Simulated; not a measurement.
# LiO: magnetic states

The task, for LiO: find which magnetic order is lowest.

Computed with an electronic-structure code (DFT PBE, scalar-relativistic, plane waves, PAW for the base; runs at other levels say so in their headings and inputs, unless a step's input says otherwise).

**1. The structure to begin with**

The structure is cubic, space group Pm-3m (No. 221). Conventional cell: a = 2.538 Å, b = 2.538 Å, c = 2.538 Å, α = 90.00°, β = 90.00°, γ = 90.00°. Li (site symmetry m-3m) has 8 O at 2.20 Å as nearest neighbours. O (site symmetry m-3m) has 8 Li at 2.20 Å as nearest neighbours.

Structure file:

```
CELL_PARAMETERS angstrom
2.53812 0.00000 0.00000
0.00000 2.53812 0.00000
0.00000 0.00000 2.53812
ATOMIC_POSITIONS crystal
Li 0.50000 0.50000 0.50000
O 0.00000 0.00000 0.00000
```

The structure comes from the Materials Project (structure only); it is used as listed.

**2. The base run, which the others are set against**

input.yaml

```yaml
crystal:
  lattice:
    - [2.538121, 0.0, 0.0]
    - [0.0, 2.538121, 0.0]
    - [0.0, 0.0, 2.538121]
  atoms:
    - { symbol: Li, position: [0.5, 0.5, 0.5] }
    - { symbol: O, position: [0.0, 0.0, 0.0], spin: 1.06 }
basis:
  ecutwfc: 420
kpoints:
  mp_grid: { grid: [16, 16, 16] }
hamiltonian:
  xc: pbe
scf:
  occupations: { method: gaussian, width: 0.1 }
output:
  forces: true
  stress: true
  eigenvalues: true
  populations: true
  write_density: true
  write_potential: true
  elf: true
  volumetric_format: npy
magnetization:
  spin_polarized: true
```

It was run beforehand and gave: -385.8211 eV/atom at zero smearing, pressure -0.80 GPa, largest force 0.000 eV/Å, no gap on the mesh, site moments O +0.97 μB, in 8 SCF cycles and 5.7 s.

**3. Magnetic start with r2SCAN: no spin polarisation**

input.yaml

```yaml
crystal:
  lattice:
    - [2.538121, 0.0, 0.0]
    - [0.0, 2.538121, 0.0]
    - [0.0, 0.0, 2.538121]
  atoms:
    - { symbol: Li, position: [0.5, 0.5, 0.5] }
    - { symbol: O, position: [0.0, 0.0, 0.0] }
basis:
  ecutwfc: 500
kpoints:
  mp_grid: { grid: [16, 16, 16] }
hamiltonian:
  xc: r2scan
scf:
  occupations: { method: gaussian, width: 0.1 }
  lower_state_search: "off"
output:
  forces: true
  stress: true
  eigenvalues: true
```

The run is started by

```
$ dft run input.yaml --threads 1 --pin off --max-ram 2560MiB --backend cpu --events-out ev --progress --plain --runs-dir out
```

The program printed (excerpt; [...] marks lines left out):

```text
Warning: RAYON_NUM_THREADS=1 ignored (pool sized by the plan → 1); use --threads N
[...]
Pseudopotentials: kind: paw
Pseudopotential: Li, paw, valence charge 3, recommended cutoff 500 eV (meta_gga), Li.paw
Pseudopotential: O, paw, valence charge 6, recommended cutoff 500 eV (meta_gga), O.paw
Functional definition: r2SCAN
[...]
Crystal: 2 atoms, lattice volume = 16.351 Å³
Basis set: ecut = 500 eV, 437 PW (Γ), exchange–correlation on 80×80×80 points (64 copies of the dense FFT grid, shifted against one another)
Bands: 9, of which v1, the nominal top of the filled ones, is band 5 counted from 1 (4 counted from 0)
Symmetry: 48 space group operations
Space group: Pm-3m (ITA 221), of the structure as read, at distance tolerance 2.5e-5 Å
k-points: 165 of 4096
[...]
SCF iter   1: F=-773.026421 eV  HF=-772.986370 eV  |F-HF|=4.01e-2  |Δ(HF+E_count)|=         —  Δρ=5.03e-3  dr2=1.55e-3  dr2_τ=1.42e-2  ethr=1.77e-3  ⟨swp⟩=5.2  Hψ=9103  notcnv=0
[...]
SCF iter   6: F=-773.027617 eV  HF=-773.027617 eV  |F-HF|=2.40e-9  |Δ(HF+E_count)|=   4.28e-8  Δρ=7.25e-6  dr2=7.21e-9  dr2_τ=4.68e-10  ethr=1.37e-10  ⟨swp⟩=2.6  Hψ=4873  notcnv=0
[...]
SCF converged after 6 iterations
Free energy (F): -773.027617 eV
[...]
E sigma→0 (E₀):  -773.023674 eV
Entropy (-TS):   -0.007886 eV (-3.943 meV/atom)
Fermi energy:    3.186920 eV
[...]
--- Forces (eV/Å), atoms counted from 1 ---
  atom   1  Li     0.00000000     0.00000000     0.00000000
  atom   2  O     -0.00000000     0.00000000    -0.00000000
[...]
--- Stress (GPa, compression-positive) ---
       -7.804118       0.000000      -0.000000
        0.000000      -7.804118       0.000000
       -0.000000       0.000000      -7.804118
  P = ⅓ Tr σ = -7.8041 GPa (-78.041 kbar)
--- Band table (eV; the first three rows and the last of 165) ---
  k-point 0: bands = ["-41.4099", "-15.4699", "2.9916", "2.9916", "2.9916", "12.7579", "21.3967", "21.3967", "25.3099"]
[...]
```

Run time: 3.4 s. Hardware: 1 thread of Arm Neoverse V1, shared host; peak memory 0.33 GiB.

This run gives -386.5118 eV/atom at zero smearing, pressure -7.80 GPa and no gap on the mesh.

**4. Start: ferromagnetic, with r2SCAN**

Changes to input.yaml since step 3:

```diff
@@ -7,3 +7,3 @@
     - { symbol: Li, position: [0.5, 0.5, 0.5] }
-    - { symbol: O, position: [0.0, 0.0, 0.0] }
+    - { symbol: O, position: [0.0, 0.0, 0.0], spin: 1.0 }
 basis:
@@ -21 +21,4 @@
   eigenvalues: true
+  populations: true
+magnetization:
+  spin_polarized: true
```

The run is started by

```
$ dft run input.yaml --threads 1 --pin off --max-ram 2560MiB --backend cpu --events-out ev --progress --plain --runs-dir out
```

The program printed (excerpt; [...] marks lines left out):

```text
Warning: RAYON_NUM_THREADS=1 ignored (pool sized by the plan → 1); use --threads N
[...]
Pseudopotentials: kind: paw
Pseudopotential: Li, paw, valence charge 3, recommended cutoff 500 eV (meta_gga), Li.paw
Pseudopotential: O, paw, valence charge 6, recommended cutoff 500 eV (meta_gga), O.paw
Functional definition: r2SCAN
[...]
Crystal: 2 atoms, lattice volume = 16.351 Å³
Basis set: ecut = 500 eV, 437 PW (Γ), exchange–correlation on 80×80×80 points (64 copies of the dense FFT grid, shifted against one another)
Bands: 9, of which v1, the nominal top of the filled ones, is band 5 counted from 1 (4 counted from 0)
Symmetry: 48 space group operations
Space group: Pm-3m (ITA 221), of the structure as read, at distance tolerance 2.5e-5 Å
Magnetic group: BNS 221.92 (UNI 1594), of the structure as read, at distance tolerance 2.5e-5 Å
k-points: 165 of 4096
[...]
Starting moments: Σ|m| = 1 μB on 1 of 2 sites
[...]
Per-site moments (μB) at R_I (Å): [(-0.013763407943323818, 0.9067068713499897), (1.0032850602076466, 0.9067068713499897)]
Free energy (F): -773.281330 eV
[...]
E sigma→0 (E₀):  -773.280340 eV
Entropy (-TS):   -0.001980 eV (-0.990 meV/atom)
Fermi energy:    3.678568 eV
[...]
--- Forces (eV/Å), atoms counted from 1 ---
  atom   1  Li     0.00000000    -0.00000000     0.00000000
  atom   2  O     -0.00000000     0.00000000    -0.00000000
[...]
--- Stress (GPa, compression-positive) ---
       -4.207410       0.000000       0.000000
        0.000000      -4.207410       0.000000
        0.000000       0.000000      -4.207410
  P = ⅓ Tr σ = -4.2074 GPa (-42.074 kbar)
--- Band table (eV; the first three rows and the last of 330) ---
  k-point 0 ↑: bands = ["-41.4156", "-16.2881", "1.9939", "1.9939", "1.9939", "12.5077", "21.3976", "21.3976", "25.1088"]
[...]
--- Löwdin populations: 2 sites ---
  site symbol       q [e]    m [muB]
     0     Li      2.2490    -0.0321
     1      O      6.6924     1.0533
  spilling = 0.006511 (of n_electrons = 9.000000)
```

It took 13 s on 1 thread of Arm Neoverse V1, shared host; peak memory 0.35 GiB.

Result: -386.6402 eV/atom at zero smearing, pressure -4.21 GPa and no gap on the mesh. Site moments in spheres: O +1.00 μB; cell moment 1.00 μB. The log warns that the state wasn't tested for a lower one.

**5. Start: antiferromagnetic, doubled cell, propagation vector (0, 0, 1/2), with r2SCAN**

input.yaml

```yaml
crystal:
  lattice:
    - [2.538121, 0.0, 0.0]
    - [0.0, 2.538121, 0.0]
    - [0.0, 0.0, 5.076242]
  atoms:
    - { symbol: Li, position: [0.5, 0.5, 0.25] }
    - { symbol: O, position: [0.0, 0.0, 0.0], spin: 1.0 }
    - { symbol: Li, position: [0.5, 0.5, 0.75] }
    - { symbol: O, position: [0.0, 0.0, 0.5], spin: -1.0 }
basis:
  ecutwfc: 500
kpoints:
  mp_grid: { grid: [16, 16, 8] }
hamiltonian:
  xc: r2scan
scf:
  occupations: { method: gaussian, width: 0.1 }
  lower_state_search: "off"
output:
  forces: true
  stress: true
  eigenvalues: true
  populations: true
magnetization:
  spin_polarized: true
```

The run is started by

```
$ dft run input.yaml --threads 1 --pin off --max-ram 2560MiB --backend cpu --events-out ev --progress --plain --runs-dir out
```

The program printed (excerpt; [...] marks lines left out):

```text
Warning: RAYON_NUM_THREADS=1 ignored (pool sized by the plan → 1); use --threads N
[...]
Pseudopotentials: kind: paw
Pseudopotential: Li, paw, valence charge 3, recommended cutoff 500 eV (meta_gga), Li.paw
Pseudopotential: O, paw, valence charge 6, recommended cutoff 500 eV (meta_gga), O.paw
Functional definition: r2SCAN
[...]
Crystal: 4 atoms, lattice volume = 32.701 Å³
Basis set: ecut = 500 eV, 855 PW (Γ), exchange–correlation on 80×80×160 points (64 copies of the dense FFT grid, shifted against one another)
Bands: 14, of which v1, the nominal top of the filled ones, is band 9 counted from 1 (8 counted from 0)
Symmetry: 16 space group operations
Space group: P4/mmm (ITA 123), of the structure as read, at distance tolerance 3.2e-5 Å
Magnetic group: BNS 123.348 (UNI 1008), of the structure as read, at distance tolerance 3.2e-5 Å
k-points: 225 of 2048
[...]
Starting moments: Σ|m| = 2 μB on 2 of 4 sites
[...]
Entropy (-TS):   -0.008133 eV (-2.033 meV/atom)
Fermi energy:    3.453074 eV
[...]
--- Forces (eV/Å), atoms counted from 1 ---
  atom   1  Li     0.00000000     0.00000000    -0.00000000
  atom   2  O     -0.00000000     0.00000000     0.00000000
  atom   3  Li     0.00000000     0.00000000     0.00000000
  atom   4  O     -0.00000000    -0.00000000     0.00000000
[...]
--- Stress (GPa, compression-positive) ---
       -7.476475       0.000000       0.000000
        0.000000      -7.476475       0.000000
        0.000000       0.000000       0.145919
  P = ⅓ Tr σ = -4.9357 GPa (-49.357 kbar)
--- Band table (eV; the first three rows and the last of 450) ---
  k-point 0 ↑: bands = ["-41.4284", "-41.3777", "-15.8072", "-14.0691", "-1.0502", "2.2655", "2.2655", "3.1432", "4.5767", "4.5767", "12.7647", "13.7226", "19.1672", "21.3776"]
[...]
--- Löwdin populations: 4 sites ---
  site symbol       q [e]    m [muB]
     0     Li      2.2473    -0.0000
     1      O      6.6954     0.8116
     2     Li      2.2473    -0.0000
     3      O      6.6954    -0.8116
  spilling = 0.006368 (of n_electrons = 18.000000)
```

Wall time 28 s (1 thread of Arm Neoverse V1, shared host); peak memory 0.49 GiB.

Read-out: -386.5785 eV/atom at zero smearing, pressure -4.94 GPa and no gap on the mesh. Site moments in spheres: O +0.76, O -0.76 μB; cell moment 0.00 μB. The log warns that the state wasn't tested for a lower one.

**6. Which state is lowest with r2SCAN**

All runs keep the base geometry. A propagation vector, in units of the reciprocal vectors, doubles the cell. Energies are extrapolated to zero smearing. The moments by site are integrated in spheres around the atoms, sized by the neighbour distance.

```tsv
start	ends	energy above the lowest (meV/atom)	site moments (μB)	gap on the mesh (eV)	pressure (GPa)	CPU time
ferromagnetic	ferromagnetic	0.00	O +1.00	metal	-4.2	13 s
antiferromagnetic, doubled cell, propagation vector (0, 0, 1/2)	antiferromagnetic	61.7	O +0.77, O -0.77	metal	-4.9	28 s
no spin	non-magnetic (imposed)	128	none	metal	-7.8	3.4 s
```

**7. Results**

| quantity | value |
| --- | --- |
| lowest state with r2SCAN | ferromagnetic; moments O +1.00 μB; metal |

**Reading.** The lowest state with r2SCAN is ferromagnetic, with site moments O +1.00 μB; the best antiferromagnetic state lies 61.7 meV/atom higher. The states are those that the runs reached from these starts; a lower one can exist. The magnetic state reached may not be the lowest one. 
